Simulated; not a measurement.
# Ti2Rh (I4/mmm): further runs

One crystal, Ti2Rh, is run at these levels: PBEsol; tasks: band structure.

All numbers are computed with an electronic-structure code; they aren't measurements. Logs are shortened: lines on timing, memory, paths and dates and some standing lists are left out, and cuts for length are marked.

### Step 1. The structure

Symmetry: I4/mmm, No. 139, tetragonal system. Conventional cell: a = 3.052 Å, b = 3.052 Å, c = 9.816 Å, α = 90.00°, β = 90.00°, γ = 90.00°. Rh (site symmetry 4/mmm) has 8 Ti at 2.68 Å and 4 Rh at 3.05 Å as nearest neighbours. Ti (site symmetry 4mm) has 4 Rh at 2.68 Å and 8 Ti at 2.77 to 3.05 Å as nearest neighbours.

The cell comes from a database or a generator and needn't be the stable form of this composition.

### Step 2. Band structure, PBEsol

Input file input.yaml:

```yaml
crystal:
  lattice:
    - [-1.52599509, 1.52599509, 4.9079679]
    - [1.52599509, -1.52599509, 4.9079679]
    - [1.52599509, 1.52599509, -4.9079679]
  atoms:
    - { symbol: Rh, position: [0.0, 0.0, 0.0] }
    - { symbol: Ti, position: [0.33842106, 0.33842106, 0.0] }
    - { symbol: Ti, position: [0.66157894, 0.66157894, 0.0] }
kpoints:
  mp_grid: { grid: [12, 12, 12] }
  band_path:
    path:
      - [0.0, 0.0, 0.0]
      - [0.0, 0.0, 0.5]
      - [-0.0483362384, 0.0483362384, 0.5]
      - [-0.2741681192, 0.2741681192, 0.2741681192]
      - [0.0, 0.0, 0.0]
      - [0.5, 0.5, -0.5]
      - [0.2741681192, 0.7258318808, -0.2741681192]
      - [0.0, 0.5, 0.0]
    npoints: 6
scf:
  occupations: { method: fermi_dirac, width: 0.05 }
hamiltonian:
  xc: pbesol
  pseudopotentials: { kind: all_electron, lapw: { basis_error: 0.002 } }
output:
  forces: true
  stress: true
  eigenvalues: true
```

Potentials or basis: all-electron LAPW, scalar-relativistic.

The run is started by

```sh
> dft run input.yaml --threads 2 --pin off --max-ram 8192MiB --backend cpu --events-out ev --progress --plain --runs-dir out
```

Output:

```text
Warning: RAYON_NUM_THREADS=2 ignored (pool sized by the plan → 2); use --threads N
LAPW: plane waves up to 8.055 Å⁻¹, error target 2.0e-3 eV per atom; small_component_spin mean_spin; Ti in spheres of 1.310 Å, 12 of its electrons in bands, Dirac shells []; Rh in spheres of 1.369 Å, 27 of its electrons in bands, Dirac shells [] (how accurate: hamiltonian.pseudopotentials.lapw.basis_error, Limitations)
Engine: dft, aarch64-unknown-linux-gnu
Pseudopotentials: kind: all_electron
Pseudopotential: Rh, LAPW, valence charge 27, lapw/all_electron/scalar/gaussian/Rh, Koelling and Harmon's equation, gaussian nucleus
Pseudopotential: Ti, LAPW, valence charge 12, lapw/all_electron/scalar/gaussian/Ti, Koelling and Harmon's equation, gaussian nucleus
Functional definition: PBEsol
  exchange = pbesol_x
  correlation = pbesol_c
Crystal: 3 atoms, lattice volume = 45.716 Å³
Basis set: ecut = 247.18528301491762 eV, 385 PW (Γ), FFT grids on a1+a3, a2+a3, a3, exchange–correlation at level 2
Bands: 31, of which v1, the nominal top of the filled ones, is band 26 counted from 1 (25 counted from 0)
Symmetry: 16 space group operations
Space group: I4/mmm (ITA 139), of the structure as read, at distance tolerance 3.6e-5 Å
k-points: 163 of 1728
Non-local potential: Rh, projectors of the file, none
Non-local potential: Ti, projectors of the file, none
Initial density: superposition of atomic densities (chi_scale 0.1, normalization cell, long waves kept (reshape's long-wave potential 0.01 eV rms))
Initial wavefunctions: plane waves of lowest kinetic energy (no species holds an atomic orbital)
Functional: x = pbesol(κ = 0.804, μ = 0.12345679012345678), c = pbesol(β = 0.046)
iter 1 solved again at ethr=1.32e-2 eV; its pass at ethr=1.00e-1 eV (dr2=6.72e0 eV) is discarded
SCF iter   1: F=—  HF=-176542.427344 eV  |F-HF|=—  |Δ(HF+E_count)|=         —  Δρ=7.49e-2  dr2=6.72e0  ethr=1.32e-2  ⟨swp⟩=2.0  Hψ=32556  notcnv=0
preconditioner: auto → Kerker (q_TF=auto, 2.778 Å⁻¹)  [metal: Δε(μ)=0.026 eV  Ē_g=4.119 eV  σ=0.050 eV  W_gap=0.13  n_scr=12 (ndim 8)  ℏωp=22.6 eV  f_vac=0.000  D(μ)=0.97/eV (n_scr^D=2)]
SCF iter   2: F=—  HF=-176545.502653 eV  |F-HF|=—  |Δ(HF+E_count)|=    3.08e0  Δρ=9.57e-2  dr2=9.48e0  ethr=1.32e-2  ⟨swp⟩=2.2  Hψ=15699  notcnv=0
SCF iter   3: F=—  HF=-176541.007777 eV  |F-HF|=—  |Δ(HF+E_count)|=    4.49e0  Δρ=4.68e-2  dr2=1.97e0  ethr=1.32e-2  ⟨swp⟩=2.0  Hψ=15648  notcnv=0
SCF iter   4: F=—  HF=-176540.572637 eV  |F-HF|=—  |Δ(HF+E_count)|=   4.35e-1  Δρ=3.86e-2  dr2=2.01e0  ethr=3.87e-3  ⟨swp⟩=2.0  Hψ=16271  notcnv=0
SCF iter   5: F=—  HF=-176540.343863 eV  |F-HF|=—  |Δ(HF+E_count)|=   2.29e-1  Δρ=2.29e-2  dr2=7.25e-1  ethr=3.87e-3  ⟨swp⟩=2.0  Hψ=15484  notcnv=0
SCF iter   6: F=—  HF=-176540.227601 eV  |F-HF|=—  |Δ(HF+E_count)|=   1.16e-1  Δρ=7.80e-3  dr2=8.50e-2  ethr=1.42e-3  ⟨swp⟩=2.0  Hψ=15688  notcnv=0
iter 7 solved again at ethr=9.99e-6 eV; its pass at ethr=1.67e-4 eV (dr2=5.10e-3 eV) is discarded
SCF iter   7: F=—  HF=-176540.213692 eV  |F-HF|=—  |Δ(HF+E_count)|=         —  Δρ=1.90e-3  dr2=5.09e-3  ethr=9.99e-6  ⟨swp⟩=2.0  Hψ=26152  notcnv=0
the basis was enlarged: its passes take 213.3 KiB over the memory plan, 2 of 2 planned eigensolver slots
SCF iter   8: F=—  HF=-176540.212918 eV  |F-HF|=—  |Δ(HF+E_count)|=   7.74e-4  Δρ=3.72e-4  dr2=1.57e-4  ethr=9.97e-6  ⟨swp⟩=2.0  Hψ=15630  notcnv=0
SCF iter   9: F=—  HF=-176540.212927 eV  |F-HF|=—  |Δ(HF+E_count)|=   8.89e-6  Δρ=3.65e-4  dr2=1.61e-4  ethr=3.08e-7  ⟨swp⟩=2.0  Hψ=15631  notcnv=0
SCF iter  10: F=—  HF=-176540.212908 eV  |F-HF|=—  |Δ(HF+E_count)|=   1.90e-5  Δρ=1.67e-4  dr2=3.39e-5  ethr=3.08e-7  ⟨swp⟩=2.0  Hψ=15628  notcnv=0
SCF iter  11: F=-176540.212903 eV  HF=-176540.212903 eV  |F-HF|=2.37e-8  |Δ(HF+E_count)|=   5.49e-6  Δρ=1.61e-5  dr2=9.64e-8  ethr=6.65e-8  ⟨swp⟩=2.0  Hψ=15628  notcnv=0
SCF 1 converged in 11 iterations: F = -176540.212903 eV  dr2 = 9.64e-8
NSCF: frozen V_eff on 43 k-points
SCF converged after 11 iterations
Free energy (F): -176540.212903 eV
Harris-Foulkes:  -176540.212903 eV  (|F-HF|=2.37e-8)
Internal energy: -176540.201352 eV  (E = F + TS)
E sigma→0 (E₀):  -176540.207127 eV
Entropy (-TS):   -0.011550 eV (-3.850 meV/atom)
Fermi energy:    17.840177 eV
--- Per-component energies (eV) ---
  E_band       = -3162.414340
  E_kinetic    = 182397.573687
  E_xc         = -5959.694330
  E_electrostatic = -352978.080710  (all electrons and nuclei)
  E_smearing   = -0.011550  (= −TS)
  E_closure    = 0.000000  (closes the sum)
  E_atoms      = -176515.738060  (free atoms, spherical and without spin; not in F)
  Σ components = -176540.212903   (vs F -176540.212903, Δ=0.00e0)
  Basis errors (estimates in eV, not in F): energy 4.4e-4 per atom: plane waves 3.3e-4 (1.8e-4 summed), levels above the bands 6.1e-23, relativity 1.2e-8, radial functions 1.1e-4, core shells 4.5e-7; eigenvalues (radial functions only) 3.2e-6; not estimated: angular momenta, meshes, grids; target (lapw.basis_error) 2.0e-3; muffin-tin radii Ti 1.310 Å, Rh 1.369 Å
--- Forces (eV/Å), atoms counted from 1 ---
  atom   1  Rh    -0.00000000    -0.00000000     0.00000000
  atom   2  Ti    -0.00000000    -0.00000000     0.01180873
  atom   3  Ti     0.00000000    -0.00000000    -0.01180873
  max |Σ_I F_I| component: 6.94e-18 eV/Å
--- Stress (GPa, compression-positive) ---
       -4.034277       0.000000       0.000000
        0.000000      -4.034277       0.000000
        0.000000       0.000000      -4.696105
  P = ⅓ Tr σ = -4.2549 GPa (-42.549 kbar)
--- Band table (eV; the first three rows and the last of 163) ---
  k-point 0: bands = ["-279.2135", "-279.1580", "-279.1580", "-279.1466", "-279.1208", "-60.9042", "-38.6747", "-38.5256", "-28.8657", "-28.7454", "-28.7454", "-15.2106", "-14.9715", "-14.9715", "-14.7685", "-14.7297", "-14.7297", "10.9264", "13.3980", "13.4547", "15.3456", "15.5834", "15.5834", "16.0871", "16.3193", "19.2871", "19.2871", "19.3892", "19.4907", "19.9384", "19.9384"]
  k-point 1: bands = ["-279.2135", "-279.1580", "-279.1580", "-279.1466", "-279.1208", "-60.9033", "-38.6670", "-38.5269", "-28.8651", "-28.7520", "-28.7516", "-15.2054", "-14.9902", "-14.9885", "-14.7563", "-14.7535", "-14.7394", "11.2067", "13.5247", "13.6036", "15.1116", "15.3474", "15.9103", "15.9593", "16.5652", "18.7977", "18.9639", "19.3075", "19.3761", "19.6268", "20.0162"]
  k-point 2: bands = ["-279.2135", "-279.1580", "-279.1580", "-279.1466", "-279.1208", "-60.9006", "-38.6458", "-38.5307", "-28.8630", "-28.7699", "-28.7688", "-15.1973", "-15.0409", "-15.0178", "-14.8215", "-14.7659", "-14.7299", "11.9820", "13.9016", "14.0068", "14.8059", "14.9868", "15.4133", "16.5082", "16.8949", "17.9114", "18.7798", "19.3405", "19.4581", "19.5551", "19.9571"]
  k-point 162: bands = ["-279.2135", "-279.1580", "-279.1580", "-279.1466", "-279.1208", "-60.9042", "-38.6698", "-38.5310", "-28.8646", "-28.7454", "-28.7454", "-15.1184", "-14.9720", "-14.9720", "-14.8672", "-14.7287", "-14.7287", "12.1467", "13.1882", "13.2159", "13.4925", "15.5172", "15.5172", "16.1424", "17.3519", "18.4545", "18.5684", "18.5684", "18.9508", "19.7154", "20.8226"]
```

It took 27 s on 2 threads of Arm Neoverse V2, shared host; peak memory 0.71 GiB.

What came out:

```
Free energy             : -176540.2129 eV
Pressure                : -4.3 GPa
Largest force           : 0.012 eV/Å
Band gap along the path : none (metal or under the smearing width)
```

Forces on the atoms (eV/Å):
```
Rh   0.000  0.000  0.000
Ti   0.000  0.000  0.012
Ti   0.000  0.000 -0.012
```

Levels at the corners of the path, in eV from the Fermi level:
```csv
point,band 23,band 24,band 25,band 26,band 27,band 28
Γ,-2.26,-1.75,-1.52,1.45,1.45,1.55
X,-1.40,-0.57,-0.53,-0.44,0.21,1.52
Y,-1.51,-0.67,-0.62,-0.58,0.25,1.47
S,-2.38,-0.68,-0.24,0.55,0.56,0.85
Γ,-2.26,-1.75,-1.52,1.45,1.45,1.55
Z,-2.32,-1.70,-0.49,0.61,0.73,0.73
S1,-2.38,-0.68,-0.24,0.55,0.56,0.85
N,-2.58,-0.50,-0.34,0.54,0.59,0.93
```

### Step 3. Band structure, PBEsol

Changes to input.yaml since step 2:

```diff
@@ -26,3 +26,6 @@
   xc: pbesol
-  pseudopotentials: { kind: all_electron, lapw: { basis_error: 0.002 } }
+  pseudopotentials:
+    kind: all_electron
+    lapw: { basis_error: 0.002 }
+    relativity: none
 output:
```

Potentials or basis: all-electron LAPW, non-relativistic.

The run is started by

```sh
> dft run input.yaml --threads 2 --pin off --max-ram 8192MiB --backend cpu --events-out ev --progress --plain --runs-dir out
```

Wall time 27 s (2 threads of Arm Neoverse V2, shared host); peak memory 0.71 GiB.

Results (log left out):

| Property | Result |
| --- | --- |
| Free energy | -173676.0919 eV |
| Pressure | -1.2 GPa |
| Largest force | 0.184 eV/Å |
| Band gap along the path | none (metal or under the smearing width) |

Forces in eV/Å, atoms in the order of the input:
```
Rh   0.000  0.000  0.000
Ti   0.000  0.000 -0.184
Ti   0.000  0.000  0.184
```

Stress tensor (GPa, compression positive):
```
-0.98  0.00  0.00
 0.00 -0.98  0.00
 0.00  0.00 -1.73
```

Levels at the corners of the path, in eV from the Fermi level:
```csv
point,band 23,band 24,band 25,band 26,band 27,band 28
Γ,-2.37,-1.88,-1.58,1.37,1.37,1.45
X,-1.40,-0.69,-0.60,-0.34,0.15,1.68
Y,-1.53,-0.70,-0.65,-0.54,0.18,1.56
S,-2.30,-0.69,-0.23,0.59,0.65,0.78
Γ,-2.37,-1.88,-1.58,1.37,1.37,1.45
Z,-2.44,-1.82,-0.57,0.54,0.67,0.67
S1,-2.30,-0.69,-0.23,0.59,0.65,0.78
N,-2.68,-0.52,-0.39,0.48,0.66,1.01
```

Caveat: relativity is left out, which matters for the heavier elements.
